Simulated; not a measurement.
**MoH+ (triplet): correlated methods under varied settings at distance Mo1–H2 = 4.502 Å**

What do other methods and options give for MoH+ (triplet) at this geometry, and how long do they take?

Method: the settings change from run to run; program: unnamed code, Gaussian basis.

30 further runs of the same task are left out: 15 for a known fault of the program, 9 that didn't finish, 6 set aside as unsound or not needed.

### 1 The geometry

The geometry derives from a PBE0/def2-TZVP stationary point (not a proven minimum). One bond is set to the value named and the two fragments are kept rigid. No spin-orbit coupling is included. Elements past krypton take def2 core potentials.

2 atoms, charge 1, spin multiplicity 3.

Atoms are counted from 1 here; the program's logs count them from 0.

No contacts short enough for the rule that draws bonds.

As a file:

```csv
atom,x (Å),y (Å),z (Å)
Mo1,0.0000,0.0000,0.0000
H2,0.0000,0.0000,4.5020
```

### 2 NEVPT2(4,7)/def2-SVP

in.yaml reads:

```yaml
crystal:
  periodic: [false, false, false]
  atoms:
    - {symbol: Mo, position_ang: [0.000000, 0.000000, 0.000000]}
    - {symbol: H, position_ang: [0.000000, 0.000000, 4.502000]}
basis:
  gaussian: {orbitals: def2-SVP}
total_charge: 1
magnetization: {spin_polarized: false, initial_magnetization: 2}
correlation: {method: sc_nevpt2, electrons: outside_noble_gas, active_space: {window: {electrons: 4, orbitals: 7}}}
output: {forces: true}
```

Run with:

```
$ dft run in.yaml --threads 1 --pin off --events-out ev --progress --plain --max-ram 2393MiB
```

Standard output, shortened:

```text
Functional definition: HF
  name "HF"
  cite "Fock, Z. Phys. 61, 126 (1930) doi:10.1007/BF01340294"
  parent pbe
[...]
378 factors; integrals over basis functions are off by at most 3.7e-4 eV
[...]
mean field -1840.82863491 eV, -67.6492045743 hartree, gradient 1.1e-11 eV, S^2 2.000000; 35 other end points of the search recorded, 0 dependent functions left out
reference -1840.79958307 eV, -67.6481369389 hartree; 8, 6 occupied and 28, 30 virtual orbitals, 378 factors
state -1842.63329273 eV, -67.7155245260 hartree
state -1842.63329273 eV, -67.7155245260 hartree; corrected -1843.70482014 eV, -67.7549024320 hartree
[...]
Total energy: -1843.70482014 eV, -67.7549024320 hartree
Atom 0 at     0.000000     0.000000     0.000000 Å, force     0.000000     0.000000     0.009830 eV/Å
Atom 1 at     0.000000     0.000000     4.502000 Å, force    -0.000000    -0.000000    -0.009830 eV/Å
Dipole moment:    -0.001249    -0.000003    -0.094601 e Å
```

Wall time 29 s (1 thread of Arm Neoverse V1, shared host).

From the report: 441 determinants; active occupations 1.02, 1.00, 1.00, 0.98, 0.00, 0.00, 0.00.

### 3 MP2 on ROHF/def2-TZVP

in.yaml reads:

```yaml
crystal:
  periodic: [false, false, false]
  atoms:
    - {symbol: Mo, position_ang: [0.000000, 0.000000, 0.000000]}
    - {symbol: H, position_ang: [0.000000, 0.000000, 4.502000]}
basis:
  gaussian: {orbitals: def2-TZVP}
total_charge: 1
magnetization: {spin_polarized: false, initial_magnetization: 2}
correlation: {method: mp2, electrons: outside_noble_gas}
output: {forces: true}
```

Launched as before.

Standard output, shortened:

```text
Functional definition: HF
  name "HF"
  cite "Fock, Z. Phys. 61, 126 (1930) doi:10.1007/BF01340294"
  parent pbe
[...]
405 factors; integrals over basis functions are off by at most 3.7e-4 eV
[...]
mean field -1841.40675639 eV, -67.6704501472 hartree, gradient 1.3e-10 eV, S^2 2.000000; 31 other end points of the search recorded, 0 dependent functions left out
[...]
unrestricted determinant -1843.87255679 eV, -67.7610666402 hartree, S^2 4.0060
4 core orbitals not correlated: weight in the atoms' cores, before any rotation towards them, 1.000 or more for the frozen orbitals, at most 0.000 for the correlated occupied ones
reference -1841.40675639 eV, -67.6704501472 hartree; 4, 2 occupied and 38, 40 virtual orbitals, 405 factors
second order -1.67481260 eV of doubles, -0.00207334 eV of singles
[...]
WARN: the method's energy lies above the unrestricted determinant's, so it is not that of the lowest state
Total energy: -1843.08364234 eV, -67.7320745689 hartree
Atom 0 at     0.000000     0.000000     0.000000 Å, force     0.000000    -0.000000     0.009015 eV/Å
Atom 1 at     0.000000     0.000000     4.502000 Å, force    -0.000000     0.000000    -0.009015 eV/Å
Dipole moment:     0.000025    -0.000000    -0.092291 e Å
```

Run time: 6 s. Hardware: 1 thread of Arm Neoverse V1, shared host.

The report marks this result as in doubt.

### 4 BCCD/def2-SVPD

in.yaml reads:

```yaml
crystal:
  periodic: [false, false, false]
  atoms:
    - {symbol: Mo, position_ang: [0.000000, 0.000000, 0.000000]}
    - {symbol: H, position_ang: [0.000000, 0.000000, 4.502000]}
basis:
  gaussian: {orbitals: def2-SVPD}
total_charge: 1
magnetization: {spin_polarized: false, initial_magnetization: 2}
hamiltonian: {xc: {name: B3LYP}}
correlation: {method: bccd, electrons: valence}
```

The command is unchanged.

Standard output, shortened:

```text
Functional definition: B3LYP
  name "B3LYP"
  cite "Stephens, Devlin, Chabalowski & Frisch, J. Phys. Chem. 98, 11623 (1994) doi:10.1021/j100096a001"
  cite "Becke, Phys. Rev. A 38, 3098 (1988) doi:10.1103/PhysRevA.38.3098"
  cite "Lee, Yang & Parr, Phys. Rev. B 37, 785 (1988) doi:10.1103/PhysRevB.37.785"
  cite "Vosko, Wilk & Nusair, Can. J. Phys. 58, 1200 (1980) doi:10.1139/p80-159"
[...]
406 factors; integrals over basis functions are off by at most 7.0e-4 eV
[...]
mean field -1856.45332572 eV, -68.2234013711 hartree, gradient 2.1e-10 eV, S^2 2.000000; 16 other end points of the search recorded, 0 dependent functions left out
[...]
unrestricted determinant -1843.28964609 eV, -67.7396450673 hartree, S^2 4.0058
reference -1840.67563577 eV, -67.6435819599 hartree; 8, 6 occupied and 34, 36 virtual orbitals, 406 factors
second order -5.29711005 eV of doubles, -0.17618670 eV of singles
cycle   1  -5.60374007 eV  change   -1.3e-1 eV  update   5.4e-2
[...]
cycle  30  -5.80574022 eV  change    2.7e-7 eV  update   1.7e-5
Total energy: -1846.48137599 eV, -67.8569389777 hartree
```

Run time: 1.8 min. Hardware: 1 thread of Arm Neoverse V1, shared host.

From the report: correlation -5.8057 eV; largest double amplitude 0.08.

### 5 BCCD on ROHF/def2-SVP

Changes to in.yaml since step 4:

```diff
@@ -6,6 +6,5 @@
 basis:
-  gaussian: {orbitals: def2-SVPD}
+  gaussian: {orbitals: def2-SVP}
 total_charge: 1
 magnetization: {spin_polarized: false, initial_magnetization: 2}
-hamiltonian: {xc: {name: B3LYP}}
 correlation: {method: bccd, electrons: valence}
```

The command is unchanged.

Standard output, shortened:

```text
Functional definition: HF
  name "HF"
  cite "Fock, Z. Phys. 61, 126 (1930) doi:10.1007/BF01340294"
  parent pbe
[...]
378 factors; integrals over basis functions are off by at most 3.7e-4 eV
[...]
mean field -1840.82863491 eV, -67.6492045743 hartree, gradient 1.1e-11 eV, S^2 2.000000; 69 other end points of the search recorded, 0 dependent functions left out
[...]
determinant -1840.82863491 eV, -67.6492045743 hartree, with singles and doubles -1846.35464341 eV, -67.8522816410 hartree
determinant -1840.82848532 eV, -67.6491990772 hartree, with singles and doubles -1846.35453439 eV, -67.8522776347 hartree
determinant -1840.82811181 eV, -67.6491853510 hartree, with singles and doubles -1846.35420445 eV, -67.8522655096 hartree
determinant -1840.82765671 eV, -67.6491686262 hartree, with singles and doubles -1846.35391790 eV, -67.8522549792 hartree
determinant -1840.82763202 eV, -67.6491677191 hartree, with singles and doubles -1846.35389844 eV, -67.8522542639 hartree
[...]
determinant -1840.60514913 eV, -67.6409916234 hartree, with singles and doubles -1846.25252424 eV, -67.8485288309 hartree
determinant -1840.60481213 eV, -67.6409792391 hartree, with no singles and doubles
determinant -1840.60475941 eV, -67.6409773015 hartree, with no singles and doubles
determinant -1840.60466091 eV, -67.6409736818 hartree, with singles and doubles -1846.25220346 eV, -67.8485170426 hartree
determinant -1840.60461675 eV, -67.6409720588 hartree, with singles and doubles -1846.25210949 eV, -67.8485135891 hartree
unrestricted determinant -1843.27203233 eV, -67.7389977736 hartree, S^2 4.0057
reference -1840.79958307 eV, -67.6481369389 hartree; 8, 6 occupied and 28, 30 virtual orbitals, 378 factors
second order -5.03825062 eV of doubles, -0.05077483 eV of singles
cycle   1  -5.57142607 eV  change    5.2e-2 eV  update   7.0e-2
[...]
cycle  43  -5.57419675 eV  change    2.6e-7 eV  update   4.8e-6
WARN: in the space of 9 natural orbitals, full CI finds another state of this spin 1.056 eV below this run's state, or below the method's energy where it doesn't find this run's state
Total energy: -1846.37377981 eV, -67.8529848910 hartree
```

It took 4.8 min on 1 thread of Arm Neoverse V1, shared host.

From the report: correlation -5.5742 eV; largest double amplitude 0.08. The report marks this result as in doubt.

### 6 The runs in one table

Where basis and cores are those of an earlier FCI/def2-SVP run (-1844.0250 eV), and the state is the same kind, the miss against it is given. † marks a result that the program doubts.

```csv
level,correlated,functions,energy (eV),from FCI (meV),time
"NEVPT2(4,7)/def2-SVP",outside noble gas,36,-1843.7048,320.1,29 s
MP2 on ROHF/def2-TZVP †,outside noble gas,46,-1843.0836,,6 s
BCCD/def2-SVPD (on B3LYP orbitals),valence,42,-1846.4814,,1.8 min
BCCD on ROHF/def2-SVP †,valence,36,-1846.3738,,4.8 min
```

### 7 What came out

| quantity | value |
| --- | --- |
| runs | 4 |
| quickest | MP2 on ROHF/def2-TZVP †, 6 s |
| slowest | BCCD on ROHF/def2-SVP †, 4.8 min |

What this shows: Total energies in different bases, with other cores or another treatment of relativity can't be set against each other. BCCD on ROHF/def2-SVP † took 48 times as long as MP2 on ROHF/def2-TZVP †; the jobs differ in more than the method.
